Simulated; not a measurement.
**MgNi5Se6: properties of a relaxed candidate**

Aim: for this structure of MgNi5Se6, compute bands, density of states and charges, tighten the relaxation and test it by its phonons.

Computed with an electronic-structure code (DFT PBE, scalar-relativistic, plane waves, PAW, unless a step's input says otherwise).

### 1 The structure to begin with

It takes space group P-4m2 (No. 115, tetragonal). Conventional cell: a = 3.870 Å, b = 3.870 Å, c = 16.174 Å, α = 90.00°, β = 90.00°, γ = 90.00°. Around Mg (site symmetry -4m2) lie 4 Se at 2.56 Å. Around Ni (site symmetry 2mm) lie 4 Se at 2.32 to 2.33 Å. Ni (site symmetry 2mm) is surrounded by 4 Se at 2.32 Å. Ni (site symmetry -4m2) is surrounded by 4 Se at 2.32 Å. Se (site symmetry 2mm) is surrounded by 4 Ni at 2.32 Å. Se (site symmetry 2mm) has 2 Ni at 2.33 Å and 2 Mg at 2.56 Å in its first shell of neighbours.

Structure file:

```cif
data_structure
_symmetry_space_group_name_H-M 'P-4m2'
_symmetry_Int_Tables_number 115
_cell_length_a 3.8705
_cell_length_b 3.8705
_cell_length_c 16.1744
_cell_angle_alpha 90.000
_cell_angle_beta 90.000
_cell_angle_gamma 90.000
_cell_volume 242.30
loop_
_atom_site_label
_atom_site_type_symbol
_atom_site_symmetry_multiplicity
_atom_site_Wyckoff_symbol
_atom_site_fract_x
_atom_site_fract_y
_atom_site_fract_z
_atom_site_occupancy
Mg1 Mg 1 b 0.50000 0.50000 0.00000 1
Ni1 Ni 2 e 0.00000 0.00000 0.81606 1
Ni2 Ni 2 f 0.50000 0.50000 0.65780 1
Ni3 Ni 1 d 0.00000 0.00000 0.50000 1
Se1 Se 2 g 0.50000 0.00000 0.57881 1
Se2 Se 2 g 0.50000 0.00000 0.26327 1
Se3 Se 2 g 0.00000 0.50000 0.10381 1
```

It is the end of an earlier relaxation with the same method, from a generated guess; it is a trial structure. At a tolerance of 0.05 Å it has space group P-4m2 (No. 115); it has 20.19 Å³/atom, an uncorrected energy of -0.32 eV/atom over the elements.

### 2 Bands, states and charges

input.yaml reads:

```yaml
crystal:
  lattice:
    - [3.8704937351, 0.0, 0.0]
    - [0.0, 3.8704937351, 0.0]
    - [0.0, 0.0, 16.1744497413]
  atoms:
    - { symbol: Mg, position: [0.5, 0.5, 0.0] }
    - { symbol: Ni, position: [0.0, 0.0, 0.8160585537] }
    - { symbol: Ni, position: [0.5, 0.5, 0.6577977284] }
    - { symbol: Ni, position: [0.0, 0.0, 0.5] }
    - { symbol: Ni, position: [0.5, 0.5, 0.3422022716] }
    - { symbol: Ni, position: [0.0, 0.0, 0.1839414463] }
    - { symbol: Se, position: [0.5, 0.0, 0.5788106717] }
    - { symbol: Se, position: [0.0, 0.5, 0.4211893283] }
    - { symbol: Se, position: [0.5, 0.0, 0.2632742781] }
    - { symbol: Se, position: [0.0, 0.5, 0.103810927] }
    - { symbol: Se, position: [0.5, 0.0, 0.896189073] }
    - { symbol: Se, position: [0.0, 0.5, 0.7367257219] }
basis:
  ecutwfc: 420
kpoints:
  mp_grid: { grid: [10, 10, 4] }
  band_path:
    path:
      - [[0.0, 0.0, 0.0], [0.0, 0.5, 0.0], [0.5, 0.5, 0.0], [0.0, 0.0, 0.0], [0.0, 0.0, 0.5], [0.0, 0.5, 0.5], [0.5, 0.5, 0.5], [0.0, 0.0, 0.5]]
      - [[0.0, 0.5, 0.0], [0.0, 0.5, 0.5]]
      - [[0.5, 0.5, 0.0], [0.5, 0.5, 0.5]]
    npoints: 10
hamiltonian:
  xc: pbe
scf:
  occupations: { method: gaussian, width: 0.1 }
  n_extra_bands: 30
output:
  forces: true
  stress: true
  eigenvalues: true
  populations: true
  dos: { projected: true, de: 0.02, nscf_kmesh: { grid: [12, 12, 5] } }
  bader: false
  write_density: true
  write_potential: true
  elf: true
  volumetric_format: npy
```

The run is started by

```
> dft run input.yaml --threads 4 --pin off --max-ram 8192MiB --backend cpu --events-out ev --progress --plain --runs-dir out
```

Output:

```text
Warning: RAYON_NUM_THREADS=4 ignored (pool sized by the plan → 4); use --threads N
scf.n_extra_bands = 30 over 98 filled bands (N_el = 196.0): the run solves 128 bands
Engine: dft, x86_64-unknown-linux-gnu
Pseudopotentials: kind: paw
Pseudopotential: Mg, paw, valence charge 10, recommended cutoff 420 eV (normal), Mg.paw
Pseudopotential: Ni, paw, valence charge 18, recommended cutoff 420 eV (normal), Ni.paw
Pseudopotential: Se, paw, valence charge 16, recommended cutoff 420 eV (normal), Se.paw
Functional definition: PBE
  parameter kappa = 0.804
  parameter beta = 0.06672455060314922
  exchange = pbe_x(kappa = kappa, mu = beta*pi^2/3)
  correlation = pbe_c(beta = beta)
Crystal: 12 atoms, lattice volume = 242.305 Å³
Basis set: ecut = 420 eV, 4775 PW (Γ), exchange–correlation on 54×54×240 points (8 copies of the dense FFT grid, shifted against one another)
Bands: 128, of which v1, the nominal top of the filled ones, is band 98 counted from 1 (97 counted from 0)
Symmetry: 8 space group operations
Space group: P-4m2 (ITA 115), of the structure as read, at distance tolerance 6.2e-5 Å
k-points: 63 of 400 (time reversal used)
Non-local potential: Mg, projectors of the file, l = 0: 3, l = 1: 2, l = 2: 1
Non-local potential: Ni, projectors of the file, l = 0: 3, l = 1: 2, l = 2: 3, l = 3: 1
Non-local potential: Se, projectors of the file, l = 0: 2, l = 1: 2, l = 2: 3, l = 3: 1
PAW form: soft (Blöchl's): semilocal exchange-correlation on the pseudo side does not see the compensation charge
PAW one-centre angular grid: Mg, 110 points (default); XC on 64 Gauss nodes
PAW one-centre angular grid: Ni, 590 points (default); XC on 64 Gauss nodes
PAW one-centre angular grid: Se, 590 points (default); XC on 64 Gauss nodes
Initial density: superposition of atomic densities (neutral atoms: chi_scale 0, normalization atom), corrected by the library's trained network
Initial wavefunctions: pseudopotential atomic-orbital guess
Functional: x = pbe(κ = 0.804, μ = 0.2195149727645171), c = pbe(β = 0.06672455060314922)
SCF iter   1: F=—  HF=-63940.788384 eV  |F-HF|=—  |Δ(HF+E_count)|=         —  Δρ=1.07e-2  dr2=6.90e-1  ethr=1.77e-3  ⟨swp⟩=5.1  Hψ=28640  notcnv=0  defer=681
preconditioner: auto → LDOS  [metal: Δε(μ)=0.017 eV  Ē_g=10.115 eV  σ=0.100 eV  W_gap=0.09  n_scr=84 (ndim 8)  ℏωp=22.4 eV  f_vac=0.104  D(μ)=12.52/eV (n_scr^D=110)  β→1.0]
SCF iter   2: F=—  HF=-63940.770877 eV  |F-HF|=—  |Δ(HF+E_count)|=   1.75e-2  Δρ=2.06e-3  dr2=6.98e-3  ethr=3.52e-4  ⟨swp⟩=1.0  Hψ=9324  notcnv=0  defer=1008
SCF iter   3: F=—  HF=-63940.774530 eV  |F-HF|=—  |Δ(HF+E_count)|=   3.65e-3  Δρ=1.94e-3  dr2=9.58e-3  ethr=3.56e-6  ⟨swp⟩=2.0  Hψ=12874  notcnv=0  defer=1008
SCF iter   4: F=—  HF=-63940.774031 eV  |F-HF|=—  |Δ(HF+E_count)|=   4.99e-4  Δρ=1.12e-3  dr2=3.17e-3  ethr=3.56e-6  ⟨swp⟩=2.0  Hψ=8734  notcnv=0  defer=1008
SCF iter   5: F=—  HF=-63940.773916 eV  |F-HF|=—  |Δ(HF+E_count)|=   1.15e-4  Δρ=3.77e-4  dr2=3.43e-4  ethr=1.62e-6  ⟨swp⟩=1.0  Hψ=6678  notcnv=0  defer=1008
SCF iter   6: F=—  HF=-63940.773901 eV  |F-HF|=—  |Δ(HF+E_count)|=   1.53e-5  Δρ=1.69e-4  dr2=7.03e-5  ethr=1.75e-7  ⟨swp⟩=1.0  Hψ=6678  notcnv=0  defer=1008
SCF iter   7: F=—  HF=-63940.773619 eV  |F-HF|=—  |Δ(HF+E_count)|=   2.82e-4  Δρ=4.20e-5  dr2=4.15e-6  ethr=3.59e-8  ⟨swp⟩=1.0  Hψ=6678  notcnv=0  defer=1008
SCF iter   8: F=—  HF=-63940.773619 eV  |F-HF|=—  |Δ(HF+E_count)|=   2.41e-7  Δρ=8.29e-6  dr2=3.01e-7  ethr=2.12e-9  ⟨swp⟩=2.0  Hψ=7229  notcnv=0  defer=1008
SCF iter   9: F=—  HF=-63940.773619 eV  |F-HF|=—  |Δ(HF+E_count)|=   3.14e-8  Δρ=9.46e-6  dr2=2.35e-7  ethr=5.10e-11  ⟨swp⟩=14.1  Hψ=62551  notcnv=0
SCF iter  10: F=-63940.773619 eV  HF=-63940.773619 eV  |F-HF|=3.58e-8  |Δ(HF+E_count)|=   1.15e-8  Δρ=4.00e-6  dr2=3.94e-8  ethr=5.10e-11  ⟨swp⟩=6.0  Hψ=44211  notcnv=0
SCF 1 converged in 10 iterations: F = -63940.773619 eV  dr2 = 3.94e-8
NSCF: frozen V_eff on 93 k-points
NSCF: frozen V_eff on 84 k-points
SCF converged after 10 iterations
Free energy (F): -63940.773619 eV
Harris-Foulkes:  -63940.773619 eV  (|F-HF|=3.58e-8)
Internal energy: -63940.710756 eV  (E = F + TS)
E sigma→0 (E₀):  -63940.742188 eV
Entropy (-TS):   -0.062863 eV (-5.239 meV/atom)
Fermi energy:    9.180787 eV
--- Per-component energies (eV) ---
  E_band       = -4756.209065
  E_kinetic    = 2198.025966
  E_local      = -43237.774705  (includes V_loc(G=0)·N_el)
  E_nonlocal   = -270.955155
  E_hartree    = 19551.521858
  E_xc         = -1072.386474
  E_vxc        = -1165.693121  (∫ρ·V_xc dr)
  E_paw        = -19932.539621  (= ΣΔE_a)
  E_vpaw       = -1382.855967  (= ΣTr[D̂ρ^β])
  E_aug_tail   = -0.000937  (compensation charges beyond the density's cutoff)
  E_ewald      = -21176.601687
  E_smearing   = -0.062863  (= −TS)
  E_closure    = 0.000000  (closes the sum)
  Σ components = -63940.773619   (vs F -63940.773619, Δ=0.00e0)
--- Forces (eV/Å), atoms counted from 1 ---
  atom   1  Mg     0.00000000     0.00000000     0.00000000
  atom   2  Ni    -0.00000000     0.00000000    -0.00141825
  atom   3  Ni    -0.00000000     0.00000000     0.00007318
  atom   4  Ni    -0.00000000     0.00000000     0.00000000
  atom   5  Ni    -0.00000000     0.00000000    -0.00007318
  atom   6  Ni    -0.00000000     0.00000000     0.00141825
  atom   7  Se    -0.00000000     0.00000000     0.00009349
  atom   8  Se    -0.00000000     0.00000000    -0.00009349
  atom   9  Se     0.00000000     0.00000000    -0.00069833
  atom  10  Se    -0.00000000     0.00000000    -0.00607313
  atom  11  Se     0.00000000     0.00000000     0.00607313
  atom  12  Se    -0.00000000     0.00000000     0.00069833
  max |Σ_I F_I| component: 4.60e-17 eV/Å
--- Stress (GPa, compression-positive) ---
       -0.001209       0.000000       0.000000
        0.000000      -0.001209       0.000000
        0.000000       0.000000      -0.011528
  P = ⅓ Tr σ = -0.0046 GPa (-0.046 kbar)
--- Band table (eV; the first three rows and the last of 63) ---
  k-point 0: bands = ["-93.9039", "-93.8883", "-93.8883", "-93.7870", "-93.7870", "-66.4218", "-54.3504", "-54.3504", "-54.3427", "-54.3427", "-54.3191", "-54.3191", "-54.2561", "-54.2476", "-54.2476", "-54.2415", "-54.2415", "-54.2067", "-54.2067", "-54.1572", "-54.1572", "-38.8976", "-38.8972", "-38.8969", "-38.8969", "-38.8945", "-38.8945", "-38.8897", "-38.8896", "-38.8896", "-38.8893", "-38.8671", "-38.8671", "-38.8654", "-38.8654", "-38.8635", "-38.8635", "-38.8614", "-38.8614", "-38.8554", "-38.8554", "-38.2175", "-38.2175", "-38.2159", "-38.2158", "-38.1782", "-38.1782", "-38.1633", "-38.1633", "-38.1546", "-38.1545", "-33.1888", "-33.1888", "-33.1525", "-5.1210", "-4.8298", "-4.5107", "-4.0604", "-3.8746", "-3.6082", "3.7652", "4.1678", "4.2502", "5.0550", "5.1697", "5.4652", "5.4652", "5.5035", "5.5035", "5.5563", "5.5563", "5.6009", "5.6009", "5.8443", "5.9188", "5.9188", "7.2498", "7.2498", "7.3677", "7.3973", "7.4565", "7.5169", "7.5435", "7.5798", "7.6259", "7.7420", "7.7479", "7.8632", "8.2215", "8.4447", "8.4447", "8.6199", "8.9093", "8.9093", "9.4854", "9.6509", "9.6509", "9.7929", "10.2072", "10.2072", "10.8244", "10.8244", "10.8508", "11.7498", "12.5141", "13.1134", "13.2653", "13.6531", "13.8214", "13.9113", "14.3698", "14.4557", "14.9200", "15.0318", "15.9326", "15.9326", "16.1425", "16.8459", "17.0350", "17.0350", "17.3151", "17.3151", "18.3767", "19.5423", "19.5440", "19.5440", "19.7653", "19.7653"]
  k-point 1: bands = ["-93.9039", "-93.8883", "-93.8883", "-93.7870", "-93.7870", "-66.4218", "-54.3504", "-54.3504", "-54.3427", "-54.3427", "-54.3191", "-54.3191", "-54.2561", "-54.2476", "-54.2476", "-54.2415", "-54.2415", "-54.2067", "-54.2067", "-54.1572", "-54.1572", "-38.8976", "-38.8972", "-38.8969", "-38.8969", "-38.8945", "-38.8945", "-38.8897", "-38.8896", "-38.8896", "-38.8893", "-38.8671", "-38.8671", "-38.8654", "-38.8654", "-38.8635", "-38.8635", "-38.8614", "-38.8614", "-38.8554", "-38.8554", "-38.2175", "-38.2175", "-38.2159", "-38.2158", "-38.1782", "-38.1782", "-38.1633", "-38.1633", "-38.1546", "-38.1545", "-33.1888", "-33.1888", "-33.1525", "-5.1187", "-4.8414", "-4.4836", "-4.1141", "-3.8222", "-3.6247", "3.7846", "4.0439", "4.4159", "4.8773", "5.3031", "5.4652", "5.4652", "5.5036", "5.5036", "5.5559", "5.5559", "5.6013", "5.6013", "5.8275", "5.9187", "5.9187", "7.2504", "7.2504", "7.3666", "7.3981", "7.4565", "7.5156", "7.5435", "7.5812", "7.6259", "7.7418", "7.7480", "7.8947", "8.1397", "8.4323", "8.4323", "8.7154", "8.9439", "8.9439", "9.3452", "9.5926", "9.5926", "9.9653", "10.2665", "10.2665", "10.6615", "10.7996", "10.7996", "11.9992", "12.5175", "13.0229", "13.1602", "13.5252", "13.8586", "13.9869", "14.2670", "14.6203", "14.7827", "15.3257", "15.9978", "15.9978", "16.0436", "16.7169", "16.7169", "16.7562", "17.7208", "17.7208", "18.2788", "18.9676", "18.9676", "19.6099", "20.2042", "20.3749"]
  k-point 2: bands = ["-93.9039", "-93.8883", "-93.8883", "-93.7870", "-93.7870", "-66.4218", "-54.3504", "-54.3504", "-54.3427", "-54.3427", "-54.3191", "-54.3191", "-54.2561", "-54.2476", "-54.2476", "-54.2415", "-54.2415", "-54.2067", "-54.2067", "-54.1572", "-54.1572", "-38.8976", "-38.8972", "-38.8969", "-38.8969", "-38.8945", "-38.8945", "-38.8897", "-38.8896", "-38.8896", "-38.8893", "-38.8671", "-38.8671", "-38.8654", "-38.8654", "-38.8635", "-38.8635", "-38.8614", "-38.8614", "-38.8554", "-38.8554", "-38.2175", "-38.2175", "-38.2159", "-38.2158", "-38.1782", "-38.1782", "-38.1633", "-38.1633", "-38.1546", "-38.1545", "-33.1888", "-33.1888", "-33.1525", "-5.1164", "-4.8521", "-4.4534", "-4.1608", "-3.7736", "-3.6483", "3.8134", "3.9686", "4.6300", "4.6542", "5.3782", "5.4652", "5.4652", "5.5037", "5.5037", "5.5556", "5.5556", "5.6017", "5.6017", "5.8081", "5.9186", "5.9186", "7.2509", "7.2509", "7.3655", "7.3989", "7.4565", "7.5143", "7.5435", "7.5825", "7.6260", "7.7417", "7.7481", "7.9552", "8.0420", "8.4209", "8.4209", "8.8169", "8.9811", "8.9811", "9.2246", "9.5364", "9.5364", "10.1711", "10.3241", "10.3241", "10.4305", "10.7707", "10.7707", "12.3452", "12.5051", "12.8072", "12.9701", "13.7181", "13.7359", "14.0626", "14.1206", "14.7309", "14.7985", "15.5690", "15.8800", "16.0979", "16.0979", "16.4976", "16.4976", "16.6768", "18.1588", "18.1963", "18.1963", "18.4389", "18.4389", "19.9934", "20.3934", "20.8225"]
  k-point 62: bands = ["-93.9039", "-93.8882", "-93.8882", "-93.7869", "-93.7869", "-66.4217", "-54.3508", "-54.3508", "-54.3430", "-54.3430", "-54.3195", "-54.3195", "-54.2560", "-54.2475", "-54.2475", "-54.2418", "-54.2418", "-54.2066", "-54.2066", "-54.1576", "-54.1576", "-38.8977", "-38.8969", "-38.8967", "-38.8967", "-38.8953", "-38.8947", "-38.8896", "-38.8896", "-38.8893", "-38.8893", "-38.8676", "-38.8676", "-38.8658", "-38.8658", "-38.8630", "-38.8630", "-38.8611", "-38.8611", "-38.8555", "-38.8555", "-38.2179", "-38.2178", "-38.2156", "-38.2156", "-38.1784", "-38.1784", "-38.1634", "-38.1632", "-38.1540", "-38.1540", "-33.1907", "-33.1907", "-33.1518", "-3.9257", "-3.9257", "-3.8842", "-3.8842", "-3.3244", "-3.3244", "3.5432", "3.5557", "3.8863", "3.9379", "4.4294", "4.6615", "4.9362", "5.0142", "5.6733", "5.7751", "5.7791", "5.8569", "5.8569", "5.9781", "5.9781", "6.0523", "6.2381", "6.2381", "7.2430", "7.2430", "7.3394", "7.3394", "7.4277", "7.4615", "7.6288", "7.6953", "7.7016", "7.7042", "7.7042", "7.7045", "7.7568", "7.7949", "7.7996", "8.1001", "8.1001", "8.1345", "8.2049", "8.2049", "8.2639", "8.5401", "8.6108", "8.6813", "8.7579", "12.5388", "12.5388", "13.6594", "13.6594", "13.8279", "13.8599", "14.8740", "14.8828", "15.3805", "15.3805", "16.7828", "17.0543", "17.1225", "17.1225", "17.3381", "17.4835", "20.2756", "20.3148", "20.5275", "20.5558", "20.5558", "20.7401", "21.1830", "21.1830", "21.5140"]
--- Löwdin populations: 12 sites ---
  site symbol       q [e]
     0     Mg      8.6232
     1     Ni     17.4199
     2     Ni     17.4310
     3     Ni     17.4316
     4     Ni     17.4310
     5     Ni     17.4199
     6     Se     16.3370
     7     Se     16.3370
     8     Se     16.3282
     9     Se     16.8063
    10     Se     16.8063
    11     Se     16.3282
  spilling = 0.006634 (of n_electrons = 196.000000)
```

Run time: 1.9 min. Hardware: 4 threads of Intel Xeon 6975P-C (Granite Rapids), shared host; peak memory 2.6 GiB.

Per atom:

```
atom  Löwdin electrons
 Mg1              8.62
 Ni2             17.42
 Ni3             17.43
 Ni4             17.43
 Ni5             17.43
 Ni6             17.42
 Se7             16.34
 Se8             16.34
 Se9             16.33
Se10             16.81
Se11             16.81
Se12             16.33
```

The Löwdin counts miss 1.30 of the 196 electrons, which the atomic orbitals do not span, so they are no charges.

bands.tsv at the labelled points (eV, zero at the Fermi level; the bands nearest the Fermi level):

| point | band 93 | band 94 | band 95 | band 96 | band 97 | band 98 | band 99 | band 100 |
| --- | --- | --- | --- | --- | --- | --- | --- | --- |
| Γ | -0.27 | -0.27 | 0.30 | 0.47 | 0.47 | 0.61 | 1.03 | 1.03 |
| X | -0.58 | -0.35 | -0.03 | 0.18 | 0.39 | 0.41 | 0.41 | 0.53 |
| M | -1.25 | -1.22 | -1.08 | -1.08 | -0.97 | -0.97 | -0.79 | -0.78 |
| Γ | -0.27 | -0.27 | 0.30 | 0.47 | 0.47 | 0.61 | 1.03 | 1.03 |
| Z | -0.20 | -0.20 | 0.04 | 0.36 | 0.36 | 0.99 | 1.14 | 1.14 |
| R | -0.36 | -0.35 | -0.19 | -0.17 | 0.41 | 0.51 | 0.53 | 0.54 |
| A | -1.38 | -1.08 | -1.08 | -1.05 | -0.98 | -0.98 | -0.92 | -0.64 |
| Z | -0.20 | -0.20 | 0.04 | 0.36 | 0.36 | 0.99 | 1.14 | 1.14 |
| X | -0.58 | -0.35 | -0.03 | 0.18 | 0.39 | 0.41 | 0.41 | 0.53 |
| R | -0.36 | -0.35 | -0.19 | -0.17 | 0.41 | 0.51 | 0.53 | 0.54 |
| M | -1.25 | -1.22 | -1.08 | -1.08 | -0.97 | -0.97 | -0.79 | -0.78 |
| A | -1.38 | -1.08 | -1.08 | -1.05 | -0.98 | -0.98 | -0.92 | -0.64 |

Counts of states by energy window (eV from the Fermi level), total and by projection:

```
from  to  total  Ni 4s  Ni 3d  Se 4p
  -5  -4   8.36   0.63   1.52   5.78
  -4  -3  17.96   0.13   7.13  10.43
  -3  -2   3.60   0.01   1.18   2.33
  -2  -1  25.99   0.19  24.03   1.03
  -1   0  14.15   0.11   9.57   3.74
   0   1   8.34   0.07   4.19   3.66
   1   2   1.54   0.01   0.66   0.81
   2   3   0.02   0.01   0.00   0.00
   3   4   2.16   0.22   0.05   0.23
   4   5   5.19   0.95   0.12   0.45
   5   6   6.89   1.49   0.14   0.62
```

Below -5 eV lie 126 or so more states.

Density in a lattice plane of the grid's cell (edges 3.87 and 16.17 Å, at 0.500 of the third edge), which holds Mg and Ni and Se.

Ten even steps from ' ' (0.01 e/Å³) to '@' (50.12 e/Å³):
```
            
            
            
            
++          
            
      @@    
            
            
            
..          
--          
      @@    
            
            
            
            
%%          
            
      **    
```
Columns run along the first of these edges and rows up along the second, over one cell in 6 and 20 even steps from the bottom left corner. Atoms in the plane (fractional): Mg at (0.50, 0.00), Ni at (0.50, 0.66), Ni at (0.50, 0.34), Se at (0.00, 0.42), Se at (0.00, 0.10), Se at (0.00, 0.74).

ELF in the same plane.

Values, 12 rows by 6 columns:
```
0.02 0.04 0.11 0.14 0.11 0.04
0.33 0.17 0.03 0.02 0.03 0.17
0.20 0.71 0.51 0.14 0.51 0.71
0.68 0.48 0.26 0.68 0.26 0.48
0.03 0.06 0.14 0.17 0.14 0.06
0.58 0.40 0.07 0.01 0.07 0.40
0.12 0.72 0.49 0.17 0.49 0.72
0.46 0.27 0.26 0.68 0.26 0.27
0.03 0.04 0.10 0.14 0.10 0.04
0.73 0.63 0.20 0.02 0.20 0.63
0.31 0.81 0.76 0.14 0.76 0.81
0.50 0.31 0.30 0.17 0.30 0.31
```
Columns run along the first of these edges and rows up along the second, over one cell in 6 and 12 even steps from the bottom left corner. Atoms in the plane (fractional): Mg at (0.50, 0.00), Ni at (0.50, 0.66), Ni at (0.50, 0.34), Se at (0.00, 0.42), Se at (0.00, 0.10), Se at (0.00, 0.74).

Both are smooth fields of the valence electrons: close to the nuclei they are not physical.

Outside the cores ELF peaks at 0.86 on the Se–Mg line, 1.0 Å from Se; 0.80 in the shell around Se, 0.8 Å from Se.

### 3 A run with other settings

input.yaml, as its differences from that of step 2:

```diff
@@ -21,9 +21,3 @@
 kpoints:
-  mp_grid: { grid: [10, 10, 4] }
-  band_path:
-    path:
-      - [[0.0, 0.0, 0.0], [0.0, 0.5, 0.0], [0.5, 0.5, 0.0], [0.0, 0.0, 0.0], [0.0, 0.0, 0.5], [0.0, 0.5, 0.5], [0.5, 0.5, 0.5], [0.0, 0.0, 0.5]]
-      - [[0.0, 0.5, 0.0], [0.0, 0.5, 0.5]]
-      - [[0.5, 0.5, 0.0], [0.5, 0.5, 0.5]]
-    npoints: 10
+  mp_grid: { grid: [10, 10, 4], kspacing: 0.3 }
 hamiltonian:
@@ -32,13 +26,6 @@
   occupations: { method: gaussian, width: 0.1 }
-  n_extra_bands: 30
+  max_iter: 75
 output:
   forces: true
+  eigenvalues: true
   stress: true
-  eigenvalues: true
-  populations: true
-  dos: { projected: true, de: 0.02, nscf_kmesh: { grid: [12, 12, 5] } }
-  bader: false
-  write_density: true
-  write_potential: true
-  elf: true
-  volumetric_format: npy
```

The run is started by

```
> dft run input.yaml --threads 4 --pin off --max-ram 8192MiB --backend cpu --events-out ev --progress --plain --runs-dir out
```

Output:

```text
Error: invalid value for `kpoints.mp_grid.kspacing`: mutually exclusive with `grid` — set one or the other
```

Wall time 0.06 s (4 threads of Intel Xeon 6975P-C (Granite Rapids), shared host); peak memory 0.099 GiB.

### 4 Diagnosis

Nothing was computed: the input was turned down at the start. The line that matters: «invalid value for `kpoints.mp_grid.kspacing`: mutually exclusive with `grid` — set one or the other»

Look at the input: kpoints.mp_grid.kspacing is 0.3. The k-point mesh is ill-defined.

What to do: delete kpoints.mp_grid.kspacing.

(Continued in part 2 of 3.)
